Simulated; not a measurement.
# AlCu: symmetry broken, then relaxed, part 3 of 3

The task, for AlCu: break the symmetry and see whether a relaxation comes back.

DFT PBEsol, scalar-relativistic, plane waves, PAW. Earlier steps stand in the parts before.

### 6 The disturbance

A zone-boundary wave of random shape, sigma 0.15 Å. Displacements in the unstrained cell, with the mean shift removed:

| atom | ux (Å) | uy (Å) | uz (Å) |
| --- | --- | --- | --- |
| Al1 | 0.231 | 0.027 | -0.326 |
| Al2 | -0.231 | -0.027 | 0.326 |
| Cu3 | -0.140 | -0.010 | -0.174 |
| Cu4 | 0.140 | 0.010 | 0.174 |

### 7 The disturbed cell, one point

Input file input.yaml:

```yaml
crystal:
  lattice:
    - [2.9560037095, 0.0, 0.0]
    - [0.0, 2.9560037095, 0.0]
    - [0.0, 0.0, 5.9120074189]
  atoms:
    - { symbol: Al, position: [0.0781866972, 0.009094762, -0.0551062121] }
    - { symbol: Al, position: [-0.0781866972, -0.009094762, 0.5551062121] }
    - { symbol: Cu, position: [0.4527824031, 0.4966843825, 0.2205375436] }
    - { symbol: Cu, position: [0.5472175969, 0.5033156175, 0.7794624564] }
basis:
  ecutwfc: 420
kpoints:
  mp_grid: { grid: [12, 12, 6] }
hamiltonian:
  xc: pbesol
scf:
  occupations: { method: gaussian, width: 0.15 }
output:
  forces: true
  stress: true
  eigenvalues: true
```

Started as:

```console
dft run input.yaml --threads 1 --pin off --max-ram 2560MiB --backend cpu --events-out ev --progress --plain --runs-dir out
```

The log of the run (excerpt; [...] marks lines left out):

```text
Warning: RAYON_NUM_THREADS=1 ignored (pool sized by the plan → 1); use --threads N
[...]
Pseudopotentials: kind: paw
Pseudopotential: Al, paw, valence charge 3, recommended cutoff 420 eV (normal), Al.paw
Pseudopotential: Cu, paw, valence charge 19, recommended cutoff 420 eV (normal), Cu.paw
Functional definition: PBEsol
[...]
Crystal: 4 atoms, lattice volume = 51.659 Å³
[...]
  atom   1  Al    -1.02922666    -0.20255988     4.45446452
  atom   2  Al     0.95214608     0.17360667    -4.86319926
  atom   3  Cu     0.42317377     0.06912423     0.89963792
  atom   4  Cu    -0.34608870    -0.04016976    -0.49087645
[...]
--- Stress (GPa, compression-positive) ---
       13.416848       1.247066      -2.786890
        1.247065      16.731215      -0.669168
       -2.786891      -0.669168      19.985206
  P = ⅓ Tr σ = 16.7111 GPa (167.111 kbar)
--- Band table (eV; the first three rows and the last of 436) ---
[... band rows left out ...]
[...]
```

It took 34 s on 1 thread of AMD EPYC 7R43 (Zen 3), shared host; peak memory 0.74 GiB.

### 8 Relaxation of the disturbed structure

input.yaml: that of step 7 with these lines changed.

```diff
@@ -22 +22,5 @@
   eigenvalues: true
+relax:
+  adjacent_minimum: "off"
+  f_tol: 0.01
+  max_steps: 80
```

Started as:

```console
dft run input.yaml --threads 1 --pin off --max-ram 2560MiB --backend cpu --events-out ev --progress --plain --runs-dir out
```

The log of the run (excerpt; [...] marks lines left out):

```text
Warning: output.stress: scf.convergence.dr2_threshold = 1e-7 eV (the SCF's general default) is looser than the 4e-10 eV advised for a printed stress (1e-10 eV for each atom of the cell: 4). What an SCF threshold leaves in a stress goes as its square root, and in the free energy as the [...]
Warning: RAYON_NUM_THREADS=1 ignored (pool sized by the plan → 1); use --threads N
[...]
Pseudopotentials: kind: paw
Pseudopotential: Al, paw, valence charge 3, recommended cutoff 420 eV (normal), Al.paw
Pseudopotential: Cu, paw, valence charge 19, recommended cutoff 420 eV (normal), Cu.paw
[...]
  P = ⅓ Tr σ = -0.0712 GPa (-0.712 kbar)
--- Band table (eV; the first three rows and the last of 436) ---
[... band rows left out ...]
[...]
--- Relaxed structure (5 steps of the walk, 5 accepted, 0 SCFs on fresh bases) ---
  F+E_penalty+E_count = -14227.29193486 eV   max|allowed force component| = 7.854e-3 eV/Å
  atoms:
    - { symbol: Al, position: [0.00020079472564349496, 6.090529612488525e-5, -8.319026568392655e-5] }
    - { symbol: Al, position: [-0.000192079825166286, -2.371861748140762e-5, 0.49992965496734526] }
    - { symbol: Cu, position: [0.4993326475706675, 0.4999135670573899, 0.25003256359117854] }
    - { symbol: Cu, position: [0.5006586375288553, 0.5000492462639665, 0.7501209717071599] }
```

It took 3.3 min on 1 thread of AMD EPYC 7R43 (Zen 3), shared host; peak memory 0.79 GiB.

Relaxation path:

| step | energy from step 1 (eV/cell) | largest force component (eV/Å) |
| --- | --- | --- |
| 1 | 0.0000 | 4.8634 |
| 2 | -1.0780 | 2.4187 |
| 3 | -1.7317 | 0.7091 |
| 4 | -1.7962 | 0.0076 |
| 5 | -1.7962 | 0.0079 |

Step 1 is the start.

### 9 What came out

This closing draws on all 3 parts. Changes of volume or cell count from the first structure of part 1.

| quantity | value |
| --- | --- |
| cost of the disturbance (symmetry broken, then relaxed, step 3) | 145.5 meV/atom |
| end of the relaxation, from the reference (symmetry broken, then relaxed, step 3) | +0.0 meV/atom |
| final space group (symmetry broken, then relaxed, step 3) | Pm-3m (tolerance 0.05 Å; reference Pm-3m) |
| volume change (symmetry broken, then relaxed, step 3) | -0.07 % |
| cost of the disturbance (symmetry broken, then relaxed, step 6) | 449.1 meV/atom |
| end of the relaxation, from the reference (symmetry broken, then relaxed, step 6) | +0.0 meV/atom |
| final space group (symmetry broken, then relaxed, step 6) | Pm-3m (tolerance 0.05 Å; reference Pm-3m) |

**Reading.** Symmetry broken, then relaxed, step 3: the relaxation returns to the undisturbed structure, within 1.5 meV/atom: a sign of a true local minimum against this disturbance. Symmetry broken, then relaxed, step 6: it comes back to the reference (within 1.5 meV/atom), so the structure resists this disturbance.
